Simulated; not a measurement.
**HfRu: energies, forces and stress near the listed structure**

A set of self-consistent runs on HfRu under random distortions, further strains and shifts, swapped elements, to map its energy surface near the listed cell.

Computed with an electronic-structure code (DFT PBE, scalar-relativistic, plane waves, PAW, unless a step's input says otherwise).

1 further run of the same task is left out (set aside as unsound or not needed).

## (1) The system as given

It takes space group Pm-3m (No. 221, cubic). The conventional cell has a = 3.225 Å, b = 3.225 Å, c = 3.225 Å, α = 90.00°, β = 90.00°, γ = 90.00°. Hf (site symmetry m-3m) is surrounded by 8 Ru at 2.79 Å. Ru (site symmetry m-3m) has 8 Hf at 2.79 Å as nearest neighbours.

Structure file:

```
CELL_PARAMETERS angstrom
3.22500 0.00000 0.00000
0.00000 3.22500 0.00000
0.00000 0.00000 3.22500
ATOMIC_POSITIONS crystal
Hf 0.00000 0.00000 0.00000
Ru 0.50000 0.50000 0.50000
```

The structure comes from the Crystallography Open Database.

## (2) A change within a subgroup

What differs from the listed cell: strain xx, yy, zz, yz, xz, xy = +4.9, +4.9, +4.9, -6.0, -6.0, -6.0 %; atoms moved by 0.15 Å root mean square, at most 0.15 Å.

input.yaml

```yaml
crystal:
  lattice:
    - [3.382896, -0.1935, -0.1935]
    - [-0.1935, 3.382896, -0.1935]
    - [-0.1935, -0.1935, 3.382896]
  atoms:
    - { symbol: Hf, position: [-0.0268535009, -0.0268535009, -0.0268535009] }
    - { symbol: Ru, position: [0.5268535009, 0.5268535009, 0.5268535009] }
basis:
  ecutwfc: 420
kpoints:
  mp_grid: { grid: [12, 12, 12] }
hamiltonian:
  xc: pbe
scf:
  occupations: { method: gaussian, width: 0.1 }
output:
  forces: true
  stress: true
  eigenvalues: true
```

Launch:

```sh
$ dft run input.yaml --threads 1 --pin off --max-ram 1331MiB --backend cpu --events-out ev --progress --plain --runs-dir out
```

The log of the run, cut to the lines that bear on the results:

```text
Warning: RAYON_NUM_THREADS=1 ignored (pool sized by the plan → 1); use --threads N
[...]
Pseudopotentials: kind: paw
Pseudopotential: Hf, paw, valence charge 26, recommended cutoff 420 eV (normal), Hf.paw
Pseudopotential: Ru, paw, valence charge 16, recommended cutoff 420 eV (normal), Ru.paw
Functional definition: PBE
[...]
Crystal: 2 atoms, lattice volume = 38.319 Å³
Basis set: ecut = 420 eV, 755 PW (Γ), exchange–correlation on 48×48×48 points (8 copies of the dense FFT grid, shifted against one another)
Bands: 26, of which v1, the nominal top of the filled ones, is band 21 counted from 1 (20 counted from 0)
Symmetry: 6 space group operations
Space group: R3m (ITA 160), of the structure as read, at distance tolerance 3.4e-5 Å
k-points: 189 of 1728 (time reversal used)
[...]
SCF iter   1: F=—  HF=-21600.657673 eV  |F-HF|=—  |Δ(HF+E_count)|=         —  Δρ=4.58e-3  dr2=6.71e-3  ethr=1.77e-3  ⟨swp⟩=5.2  Hψ=17732  notcnv=0
[...]
SCF iter   7: F=-21600.657800 eV  HF=-21600.657800 eV  |F-HF|=5.13e-10  |Δ(HF+E_count)|=   6.27e-8  Δρ=5.17e-6  dr2=8.46e-9  ethr=2.38e-10  ⟨swp⟩=6.4  Hψ=19623  notcnv=0
[...]
SCF converged after 7 iterations
Free energy (F): -21600.657800 eV
[...]
E sigma→0 (E₀):  -21600.656519 eV
Entropy (-TS):   -0.002561 eV (-1.280 meV/atom)
Fermi energy:    19.771511 eV
[...]
--- Forces (eV/Å), atoms counted from 1 ---
  atom   1  Hf     1.62028095     1.62028095     1.62028095
  atom   2  Ru    -1.62029744    -1.62029744    -1.62029744
[...]
--- Stress (GPa, compression-positive) ---
       -6.281936      11.626576      11.626576
       11.626576      -6.281936      11.626576
       11.626576      11.626576      -6.281936
  P = ⅓ Tr σ = -6.2819 GPa (-62.819 kbar)
--- Band table (eV; the first three rows and the last of 189) ---
  k-point 0: bands = ["-52.6888", "-42.4883", "-22.9228", "-22.6181", "-22.6181", "-11.0610", "-11.0320", "-11.0320", "7.5687", "7.5759", "7.5759", "7.5855", "7.5897", "7.5897", "7.5914", "12.5012", "15.4790", "15.4790", "16.9765", "18.4670", "18.4670", "21.8710", "21.8710", "24.1470", [...]
[...]
```

It took 28 s on 1 thread of an x86-64 CPU, shared host; peak memory 0.49 GiB.

Sizes of the forces (eV/Å): Hf1 2.81, Ru2 2.81.

## (3) A change within a subgroup

Against the listed cell: strain xx, yy, zz, yz, xz, xy = -0.1, -0.9, +0.8, +0.3, -1.0, +0.0 %.

input.yaml

```yaml
crystal:
  lattice:
    - [3.22142025, -0.00041925, -0.03225]
    - [-0.00041925, 3.19697475, 0.0106425]
    - [-0.03225, 0.0106425, 3.25218675]
  atoms:
    - { symbol: Hf, position: [0.0, 0.0, 0.0] }
    - { symbol: Ru, position: [0.5, 0.5, 0.5] }
basis:
  ecutwfc: 420
kpoints:
  mp_grid: { grid: [12, 12, 12] }
hamiltonian:
  xc: pbe
scf:
  occupations: { method: gaussian, width: 0.1 }
output:
  forces: true
  stress: true
  eigenvalues: true
```

Launch:

```sh
$ dft run input.yaml --threads 1 --pin off --max-ram 1331MiB --backend cpu --events-out ev --progress --plain --runs-dir out
```

The log of the run, cut to the lines that bear on the results:

```text
Warning: RAYON_NUM_THREADS=1 ignored (pool sized by the plan → 1); use --threads N
[...]
Pseudopotentials: kind: paw
Pseudopotential: Hf, paw, valence charge 26, recommended cutoff 420 eV (normal), Hf.paw
Pseudopotential: Ru, paw, valence charge 16, recommended cutoff 420 eV (normal), Ru.paw
Functional definition: PBE
[...]
Crystal: 2 atoms, lattice volume = 33.490 Å³
Basis set: ecut = 420 eV, 649 PW (Γ), exchange–correlation on 48×48×48 points (8 copies of the dense FFT grid, shifted against one another)
Bands: 26, of which v1, the nominal top of the filled ones, is band 21 counted from 1 (20 counted from 0)
Symmetry: 2 space group operations
Space group: P-1 (ITA 2), of the structure as read, at distance tolerance 3.2e-5 Å
k-points: 868 of 1728
[...]
SCF iter   1: F=—  HF=-21601.572184 eV  |F-HF|=—  |Δ(HF+E_count)|=         —  Δρ=7.52e-3  dr2=3.45e-2  ethr=1.77e-3  ⟨swp⟩=5.3  Hψ=90356  notcnv=0
[...]
SCF iter   7: F=-21601.567899 eV  HF=-21601.567899 eV  |F-HF|=4.29e-9  |Δ(HF+E_count)|=   4.59e-8  Δρ=1.04e-5  dr2=1.65e-8  ethr=2.38e-10  ⟨swp⟩=6.8  Hψ=91731  notcnv=0
[...]
SCF converged after 7 iterations
Free energy (F): -21601.567899 eV
[...]
E sigma→0 (E₀):  -21601.566601 eV
Entropy (-TS):   -0.002595 eV (-1.297 meV/atom)
Fermi energy:    23.011142 eV
[...]
--- Forces (eV/Å), atoms counted from 1 ---
  atom   1  Hf     0.00000000     0.00000000     0.00000000
  atom   2  Ru     0.00000000     0.00000000     0.00000000
[...]
--- Stress (GPa, compression-positive) ---
        4.845376      -0.013354       1.774234
       -0.013354       7.063054      -0.577908
        1.774234      -0.577908       2.322462
  P = ⅓ Tr σ = 4.7436 GPa (47.436 kbar)
--- Band table (eV; the first three rows and the last of 868) ---
  k-point 0: bands = ["-49.6145", "-38.9096", "-19.6268", "-19.5998", "-19.5905", "-7.4535", "-7.4410", "-7.4326", "11.1656", "11.1673", "11.1680", "11.1787", "11.1810", "11.1814", "11.1916", "15.1122", "18.0050", "18.0419", "21.2532", "21.2898", "21.5012", "25.0304", "25.2235", [...]
[...]
```

It took 69 s on 1 thread of an x86-64 CPU, shared host; peak memory 0.83 GiB.

## (4) Substitution of an element, cell strained: Hf → Os, first probe

Against the listed cell: Os takes all sites of Hf, and lengths are scaled by 0.942 as a first guess of the size; strain xx, yy, zz, yz, xz, xy = +3.4, +3.4, +3.4, +0.0, +0.0, +0.0 %.

input.yaml

```yaml
crystal:
  lattice:
    - [3.1401816561, 0.0, 0.0]
    - [0.0, 3.1401816561, 0.0]
    - [0.0, 0.0, 3.1401816561]
  atoms:
    - { symbol: Os, position: [0.0, 0.0, 0.0] }
    - { symbol: Ru, position: [0.5, 0.5, 0.5] }
basis:
  ecutwfc: 420
kpoints:
  mp_grid: { grid: [6, 6, 6] }
hamiltonian:
  xc: pbe
scf:
  occupations: { method: gaussian, width: 0.1 }
output:
  forces: true
  stress: true
  eigenvalues: true
```

Launch:

```sh
$ dft run input.yaml --threads 1 --pin off --max-ram 1331MiB --backend cpu --events-out ev --progress --plain --runs-dir out
```

The log of the run, cut to the lines that bear on the results:

```text
[...]
SCF converged after 6 iterations
Free energy (F): -17261.656714 eV
[...]
E sigma→0 (E₀):  -17261.649949 eV
Entropy (-TS):   -0.013530 eV (-6.765 meV/atom)
Fermi energy:    21.672209 eV
[...]
--- Forces (eV/Å), atoms counted from 1 ---
  atom   1  Os    -0.00000000     0.00000000    -0.00000000
  atom   2  Ru     0.00000000     0.00000000    -0.00000000
[...]
--- Stress (GPa, compression-positive) ---
      -18.335761       0.000000       0.000000
        0.000000     -18.335761       0.000000
        0.000000       0.000000     -18.335761
  P = ⅓ Tr σ = -18.3358 GPa (-183.358 kbar)
--- Band table (eV; the first three rows and the last of 20) ---
  k-point 0: bands = ["-64.6433", "-51.3223", "-24.0120", "-24.0120", "-24.0120", "-21.2252", "-21.2252", "-21.2252", "12.7957", "15.6899", "15.6899", "18.9653", "18.9653", "18.9653", "21.6163", "21.6163", "23.5356", "23.5356", "23.5356", "29.7679"]
[...]
```

Wall time 2.1 s (1 thread of an x86-64 CPU, shared host); peak memory 0.31 GiB.

## (5) One element swapped, cell strained: Hf → Os

Edit input.yaml of step 4 so:

```diff
@@ -11,3 +11,3 @@
 kpoints:
-  mp_grid: { grid: [6, 6, 6] }
+  mp_grid: { grid: [14, 14, 14] }
 hamiltonian:
```

Launch:

```sh
$ dft run input.yaml --threads 1 --pin off --max-ram 1331MiB --backend cpu --events-out ev --progress --plain --runs-dir out
```

The log of the run, cut to the lines that bear on the results:

```text
Warning: RAYON_NUM_THREADS=1 ignored (pool sized by the plan → 1); use --threads N
[...]
Pseudopotentials: kind: paw
Pseudopotential: Os, paw, valence charge 16, recommended cutoff 420 eV (normal), Os.paw
Pseudopotential: Ru, paw, valence charge 16, recommended cutoff 420 eV (normal), Ru.paw
Functional definition: PBE
[...]
Crystal: 2 atoms, lattice volume = 30.965 Å³
Basis set: ecut = 420 eV, 619 PW (Γ), exchange–correlation on 48×48×48 points (8 copies of the dense FFT grid, shifted against one another)
Bands: 20, of which v1, the nominal top of the filled ones, is band 16 counted from 1 (15 counted from 0)
Symmetry: 48 space group operations
Space group: Pm-3m (ITA 221), of the structure as read, at distance tolerance 3.1e-5 Å
k-points: 120 of 2744
[...]
SCF iter   1: F=—  HF=-17261.629187 eV  |F-HF|=—  |Δ(HF+E_count)|=         —  Δρ=1.02e-2  dr2=3.79e-2  ethr=1.77e-3  ⟨swp⟩=4.2  Hψ=9147  notcnv=0
[...]
SCF iter   6: F=-17261.627769 eV  HF=-17261.627769 eV  |F-HF|=8.80e-9  |Δ(HF+E_count)|=   1.29e-7  Δρ=8.96e-6  dr2=1.53e-8  ethr=3.13e-10  ⟨swp⟩=4.9  Hψ=9657  notcnv=0
[...]
SCF converged after 6 iterations
Free energy (F): -17261.627769 eV
[...]
E sigma→0 (E₀):  -17261.617537 eV
Entropy (-TS):   -0.020463 eV (-10.232 meV/atom)
Fermi energy:    21.673329 eV
[...]
--- Forces (eV/Å), atoms counted from 1 ---
  atom   1  Os    -0.00000000     0.00000000     0.00000000
  atom   2  Ru     0.00000000    -0.00000000     0.00000000
[...]
--- Stress (GPa, compression-positive) ---
      -18.051070      -0.000000       0.000000
       -0.000000     -18.051070       0.000000
        0.000000       0.000000     -18.051070
  P = ⅓ Tr σ = -18.0511 GPa (-180.511 kbar)
--- Band table (eV; the first three rows and the last of 120) ---
  k-point 0: bands = ["-64.6753", "-51.3203", "-24.0411", "-24.0411", "-24.0411", "-21.2231", "-21.2231", "-21.2231", "12.7944", "15.6853", "15.6853", "18.9584", "18.9584", "18.9584", "21.6093", "21.6093", "23.5245", "23.5245", "23.5245", "29.7661"]
[...]
```

It took 6.7 s on 1 thread of an x86-64 CPU, shared host; peak memory 0.38 GiB.

(Part 1 of 2 ends here.)
